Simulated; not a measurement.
# TiO2: response to strain

Aim: deform TiO2 (equal xx and yy strain of -2 %) and compute stress, forces and field gradients with LAPW, PAW and all-electron datasets made for the crystal.

Method: DFT PBE, scalar-relativistic.

### Step 1. The system as given

The structure is tetragonal, space group I4_1/amd (No. 141). Conventional cell: a = 3.785 Å, b = 3.785 Å, c = 9.514 Å, α = 90.00°, β = 90.00°, γ = 90.00°. Ti (site symmetry -4m2) has 6 O at 1.94 to 1.97 Å as nearest neighbours. Around O (site symmetry 2mm) lie 3 Ti at 1.94 to 1.97 Å.

As a file:

```cif
data_structure
_symmetry_space_group_name_H-M 'I4_1/amd:1'
_symmetry_Int_Tables_number 141
_cell_length_a 3.7850
_cell_length_b 3.7850
_cell_length_c 9.5140
_cell_angle_alpha 90.000
_cell_angle_beta 90.000
_cell_angle_gamma 90.000
_cell_volume 136.30
loop_
_atom_site_label
_atom_site_type_symbol
_atom_site_symmetry_multiplicity
_atom_site_Wyckoff_symbol
_atom_site_fract_x
_atom_site_fract_y
_atom_site_fract_z
_atom_site_occupancy
Ti1 Ti 4 a 0.00000 0.00000 0.00000 1
O1 O 8 e 0.00000 0.00000 0.20660 1
```

The file gives the conventional cell by its symmetry; the runs use the cell typed in the input.

Atoms are numbered in the order of the input: Ti1, Ti2, O3, O4, O5, O6.

### Step 2. After the deformation

Space group I4_1/amd before, I4_1/amd after.

### Step 3. Full-potential LAPW

input.yaml reads:

```yaml
crystal:
  lattice:
    - [-1.85465, 1.85465, 4.757]
    - [1.85465, -1.85465, 4.757]
    - [1.85465, 1.85465, -4.757]
  atoms:
    - { symbol: Ti, position: [0.0, 0.0, 0.0] }
    - { symbol: Ti, position: [0.75, 0.25, 0.5] }
    - { symbol: O, position: [0.2066, 0.2066, 0.0] }
    - { symbol: O, position: [0.9566, 0.4566, 0.5] }
    - { symbol: O, position: [0.5434, 0.0434, 0.5] }
    - { symbol: O, position: [0.7934, 0.7934, 0.0] }
kpoints:
  mp_grid: { grid: [13, 13, 13] }
  band_path:
    path:
      - [0.0, 0.0, 0.0]
      - [0.0, 0.0, 0.5]
      - [0.25, 0.25, 0.25]
      - [0.0, 0.5, 0.0]
      - [0.0, 0.0, 0.0]
      - [0.5, 0.5, -0.5]
      - [0.2880012282, 0.7119987718, -0.2880012282]
      - [-0.2880012282, 0.2880012282, 0.2880012282]
      - [0.0, 0.0, 0.0]
    npoints: 5
scf:
  occupations: { method: fermi_dirac, width: 0.08 }
hamiltonian:
  xc: pbe
  pseudopotentials: { kind: all_electron, lapw: { basis_error: 0.001 } }
output:
  forces: true
  stress: true
  eigenvalues: true
```

Command:

```sh
> dft run input.yaml --threads 2 --pin off --max-ram 6144MiB --backend cpu --events-out ev --progress --plain --runs-dir out
```

The log of the run, shortened:

```text
LAPW: plane waves up to 10.616 Å⁻¹, error target 1.0e-3 eV per atom; small_component_spin mean_spin; O in spheres of 0.886 Å, 8 of its electrons in bands, Dirac shells []; Ti in spheres of 1.014 Å, 20 of its electrons in bands, Dirac shells []
[...]
Pseudopotentials: kind: all_electron
Pseudopotential: Ti, LAPW, valence charge 20, Koelling and Harmon's equation, gaussian nucleus
Pseudopotential: O, LAPW, valence charge 8, Koelling and Harmon's equation, gaussian nucleus
Functional definition: PBE
[...]
Crystal: 6 atoms, lattice volume = 65.451 Å³
Basis set: ecut = 429.375002806612 eV, 1317 PW (Γ), FFT grids on a1+a3, a2+a3, a3, exchange–correlation at level 2
Bands: 44, of which v1, the nominal top of the filled ones, is band 36 counted from 1 (35 counted from 0)
Symmetry: 16 space group operations
Space group: I41/amd (ITA 141), of the structure as read, at distance tolerance 4.0e-5 Å
k-points: 196 of 2197
[...]
SCF iter   1: F=—  HF=-54677.933779 eV  |F-HF|=—  |Δ(HF+E_count)|=         —  Δρ=1.72e-1  dr2=2.00e1  ethr=2.77e-2  ⟨swp⟩=2.0  Hψ=56315  notcnv=0
[...]
the basis was enlarged: its passes take 14.1 MiB over the memory plan, 2 of 2 planned eigensolver slots
[...]
SCF iter  11: F=-54668.389462 eV  HF=-54668.389461 eV  |F-HF|=6.47e-8  |Δ(HF+E_count)|=   1.08e-5  Δρ=7.35e-6  dr2=3.50e-8  ethr=4.93e-9  ⟨swp⟩=3.0  Hψ=26878  notcnv=0
[...]
NSCF: frozen V_eff on 41 k-points
SCF converged after 11 iterations
Free energy (F): -54668.389462 eV
[...]
E sigma→0 (E₀):  -54668.389462 eV
Entropy (-TS):   -0.000000 eV (-0.000 meV/atom)
Fermi energy:    9.361978 eV
[...]
--- Forces (eV/Å), atoms counted from 1 ---
  atom   1  Ti     0.00000000     0.00000000     0.00000000
  atom   2  Ti     0.00000000    -0.00000000     0.00000000
  atom   3  O      0.00000000     0.00000000     0.29648040
  atom   4  O      0.00000000     0.00000000     0.29648040
  atom   5  O      0.00000000     0.00000000    -0.29648040
  atom   6  O      0.00000000     0.00000000    -0.29648040
[...]
--- Stress (GPa, compression-positive) ---
       16.104064       0.000000       0.000000
        0.000000      16.104064       0.000000
        0.000000       0.000000      15.257061
  P = ⅓ Tr σ = 15.8217 GPa (158.217 kbar)
--- Band table (eV; the first three rows and the last of 196) ---
[...]
```

It took 2.9 min on 2 threads of Arm Neoverse V1, shared host; peak memory 1.9 GiB.

This run gives: pressure 15.82 GPa; gap 2.29 eV, indirect from Γ–X to Γ; largest force 0.296 eV/Å.

### Step 4. Frozen-core PAW

input.yaml reads:

```yaml
crystal:
  lattice:
    - [-1.85465, 1.85465, 4.757]
    - [1.85465, -1.85465, 4.757]
    - [1.85465, 1.85465, -4.757]
  atoms:
    - { symbol: Ti, position: [0.0, 0.0, 0.0] }
    - { symbol: Ti, position: [0.75, 0.25, 0.5] }
    - { symbol: O, position: [0.2066, 0.2066, 0.0] }
    - { symbol: O, position: [0.9566, 0.4566, 0.5] }
    - { symbol: O, position: [0.5434, 0.0434, 0.5] }
    - { symbol: O, position: [0.7934, 0.7934, 0.0] }
kpoints:
  mp_grid: { grid: [13, 13, 13] }
scf:
  occupations: { method: fermi_dirac, width: 0.08 }
hamiltonian:
  xc: pbe
  pseudopotentials: { kind: paw }
output:
  forces: true
  stress: true
  eigenvalues: true
  efg: { contact_densities: true }
```

Command:

```sh
> dft run input.yaml --threads 2 --pin off --max-ram 6144MiB --backend cpu --events-out ev --progress --plain --runs-dir out
```

The log of the run:

```text
basis.fft_grid_basis auto: the FFT boxes are laid along the combinations [[1, 0, 1], [0, 1, 1], [0, 0, 1]] of the cell's own vectors, 3.709, 3.709 and 5.432 Å long. The dense box has 25×25×40 points. Along the cell's own vectors, as sized, it would have 40×40×40, 2.56 times as many. Of the 16 symmetry operations that the crystal satisfies within crystal.symmetry.tolerance (time reversal apart; of a slab, those that keep its plane) the dense box along the cell's own vectors carries 16, and the one as laid loses 14 of those. basis.fft_grid_basis: typed keeps the cell's own vectors: state it where this run's energies or levels are differenced outside the engine with another run's, or held beside a run that keeps those vectors.
Engine: dft
Pseudopotentials: kind: paw
Pseudopotential: Ti, paw, valence charge 12, recommended cutoff 420 eV (normal)
Pseudopotential: O, paw, valence charge 6, recommended cutoff 420 eV (normal)
Functional definition: PBE
  parameter kappa = 0.804
  parameter beta = 0.06672455060314922
  exchange = pbe_x(kappa = kappa, mu = beta*pi^2/3)
  correlation = pbe_c(beta = beta)
Crystal: 6 atoms, lattice volume = 65.451 Å³
Basis set: ecut = 420 eV, 1275 PW (Γ), FFT grids on a1+a3, a2+a3, a3, exchange–correlation on 50×50×80 points (8 copies of the dense FFT grid, shifted against one another)
Bands: 30, of which v1, the nominal top of the filled ones, is band 24 counted from 1 (23 counted from 0)
Symmetry: 16 space group operations
Space group: I41/amd (ITA 141), of the structure as read, at distance tolerance 4.0e-5 Å
k-points: 196 of 2197
Non-local potential: Ti, projectors of the file, l = 0: 3, l = 1: 2, l = 2: 3, l = 3: 1
Non-local potential: O, projectors of the file, l = 0: 2, l = 1: 2, l = 2: 1
PAW form: soft (Blöchl's): semilocal exchange-correlation on the pseudo side does not see the compensation charge
PAW one-centre angular grid: Ti, 590 points (default); XC on 64 Gauss nodes
PAW one-centre angular grid: O, 110 points (default); XC on 64 Gauss nodes
Initial density: superposition of atomic densities (neutral atoms: chi_scale 0, normalization atom), corrected by the library's trained network
Initial wavefunctions: pseudopotential atomic-orbital guess
Functional: x = pbe(κ = 0.804, μ = 0.2195149727645171), c = pbe(β = 0.06672455060314922)
SCF iter   1: F=—  HF=-7277.287576 eV  |F-HF|=—  |Δ(HF+E_count)|=         —  Δρ=4.14e-3  dr2=5.37e-3  ethr=1.77e-3  ⟨swp⟩=4.7  Hψ=23864  notcnv=0
preconditioner: auto → none  [insulator: Δε(μ)=2.322 eV  Ē_g=9.991 eV  σ=0.080 eV  W_gap=1.00  n_scr=14 (ndim 8)  ℏωp=26.0 eV  f_vac=0.095  D(μ)=0.00/eV (n_scr^D=0)  ε∞_Penn≈7.8]
SCF iter   2: F=—  HF=-7277.289537 eV  |F-HF|=—  |Δ(HF+E_count)|=   1.96e-3  Δρ=3.62e-3  dr2=6.88e-3  ethr=1.12e-5  ⟨swp⟩=2.7  Hψ=12496  notcnv=0  defer=108
SCF iter   3: F=—  HF=-7277.288664 eV  |F-HF|=—  |Δ(HF+E_count)|=   8.74e-4  Δρ=1.46e-3  dr2=7.41e-4  ethr=1.12e-5  ⟨swp⟩=2.0  Hψ=8710  notcnv=0  defer=108
SCF iter   4: F=—  HF=-7277.288901 eV  |F-HF|=—  |Δ(HF+E_count)|=   2.38e-4  Δρ=3.62e-4  dr2=3.62e-5  ethr=1.54e-6  ⟨swp⟩=2.1  Hψ=7672  notcnv=0  defer=108
SCF iter   5: F=—  HF=-7277.288653 eV  |F-HF|=—  |Δ(HF+E_count)|=   2.48e-4  Δρ=4.49e-5  dr2=3.26e-7  ethr=7.53e-8  ⟨swp⟩=2.5  Hψ=10022  notcnv=0  defer=108
SCF iter   6: F=-7277.288654 eV  HF=-7277.288654 eV  |F-HF|=1.32e-9  |Δ(HF+E_count)|=   1.01e-6  Δρ=4.89e-6  dr2=1.06e-8  ethr=2.08e-10  ⟨swp⟩=6.9  Hψ=24327  notcnv=0
SCF 1 converged in 6 iterations: F = -7277.288654 eV  dr2 = 1.06e-8
SCF converged after 6 iterations
Free energy (F): -7277.288654 eV
Harris-Foulkes:  -7277.288654 eV  (|F-HF|=1.32e-9)
Internal energy: -7277.288654 eV  (E = F + TS)
E sigma→0 (E₀):  -7277.288654 eV
Entropy (-TS):   -0.000000 eV (-0.000 meV/atom)
Fermi energy:    9.105320 eV
--- Per-component energies (eV) ---
  E_band       = -428.921845
  E_kinetic    = 1255.489747
  E_local      = -3514.421181  (includes V_loc(G=0)·N_el)
  E_nonlocal   = 197.124044
  E_hartree    = 1368.557491
  E_xc         = -494.538777
  E_vxc        = -626.463389  (∫ρ·V_xc dr)
  E_paw        = -2723.519589  (= ΣΔE_a)
  E_vpaw       = -477.777551  (= ΣTr[D̂ρ^β])
  E_aug_tail   = 0.010085  (compensation charges beyond the density's cutoff)
  E_ewald      = -3365.990473
  E_smearing   = -0.000000  (= −TS)
  E_closure    = 0.000000  (closes the sum)
  Σ components = -7277.288654   (vs F -7277.288654, Δ=0.00e0)
--- Forces (eV/Å), atoms counted from 1 ---
  atom   1  Ti     0.00000000    -0.00000000     0.00000000
  atom   2  Ti     0.00000000    -0.00000000     0.00000000
  atom   3  O     -0.00000000     0.00000000     0.29241513
  atom   4  O      0.00000000    -0.00000000     0.29241513
  atom   5  O     -0.00000000     0.00000000    -0.29241513
  atom   6  O     -0.00000000    -0.00000000    -0.29241513
  max |Σ_I F_I| component: 1.67e-16 eV/Å
--- Stress (GPa, compression-positive) ---
       16.113977      -0.000000       0.000000
       -0.000000      16.113977       0.000000
        0.000000       0.000000      15.242669
  P = ⅓ Tr σ = 15.8235 GPa (158.235 kbar)
--- PAW observables at the nuclei: V_zz in 10²¹ V/m², potentials from the cell's mean, atoms counted from 1 ---
  atom   1  Ti V_zz =    +1.816089   η = 0.0000   by run symmetry: allowed
            electrostatic potential = -2526.716544 V   contact ρ = 56793.066584 e/Å³
  atom   2  Ti V_zz =    +1.816089   η = 0.0000   by run symmetry: allowed
            electrostatic potential = -2526.716544 V   contact ρ = 56793.066584 e/Å³
  atom   3  O  V_zz =    +1.525054   η = 0.3018   by run symmetry: allowed
            electrostatic potential = -624.038552 V   contact ρ = 2157.261016 e/Å³
  atom   4  O  V_zz =    +1.525054   η = 0.3018   by run symmetry: allowed
            electrostatic potential = -624.038552 V   contact ρ = 2157.261016 e/Å³
  atom   5  O  V_zz =    +1.525054   η = 0.3018   by run symmetry: allowed
            electrostatic potential = -624.038552 V   contact ρ = 2157.261016 e/Å³
  atom   6  O  V_zz =    +1.525054   η = 0.3018   by run symmetry: allowed
            electrostatic potential = -624.038552 V   contact ρ = 2157.261016 e/Å³
--- Band table (eV; the first three rows and the last of 196) ---
  k-point 0: bands = ["-48.2639", "-48.1936", "-24.8079", "-24.5365", "-24.5365", "-24.4577", "-24.4577", "-24.3458", "-9.9488", "-8.8753", "-8.7195", "-8.3667", "3.7113", "3.9529", "3.9529", "4.2873", "5.7356", "5.7356", "5.8521", "7.0540", "7.1091", "7.1091", "7.3784", "7.3784", "10.1445", "10.8965", "12.2207", "12.2207", "12.2384", "12.2384"]
  k-point 1: bands = ["-48.2625", "-48.1943", "-24.8073", "-24.5495", "-24.5415", "-24.4655", "-24.4581", "-24.3438", "-9.8852", "-8.8341", "-8.6906", "-8.3447", "3.7017", "3.8166", "3.8735", "4.2903", "5.6035", "5.8128", "5.9294", "6.9518", "6.9908", "7.0626", "7.0735", "7.4738", "10.4325", "10.9444", "11.9265", "12.0500", "12.1270", "12.1745"]
  k-point 2: bands = ["-48.2586", "-48.1965", "-24.8055", "-24.5834", "-24.5549", "-24.4870", "-24.4580", "-24.3411", "-9.7034", "-8.7215", "-8.6081", "-8.2843", "3.5193", "3.6714", "3.6779", "4.3268", "5.2879", "5.8900", "6.0052", "6.4153", "6.6349", "6.6549", "7.1719", "7.6194", "10.9984", "11.0440", "11.4560", "11.8654", "11.9083", "12.1912"]
  k-point 195: bands = ["-48.2292", "-48.2282", "-24.6057", "-24.5861", "-24.5625", "-24.5467", "-24.4308", "-24.4301", "-9.3224", "-9.2847", "-8.6501", "-8.6251", "3.8116", "4.0322", "4.0407", "4.1096", "5.6308", "5.7058", "6.4774", "6.5407", "6.5892", "6.6640", "7.6764", "7.6932", "10.5512", "10.6462", "11.8345", "11.9324", "12.2207", "12.5373"]
```

It took 9.9 s on 2 threads of Arm Neoverse V1, shared host; peak memory 0.56 GiB.

Read from it: pressure 15.82 GPa; gap on the k mesh 2.29 eV (an odd mesh misses the zone boundary); largest force 0.292 eV/Å; Vzz Ti1 1.82 (η = 0.00), O3 1.53 (η = 0.30) (10²¹ V/m²).

(Part 1 of 2 ends here.)
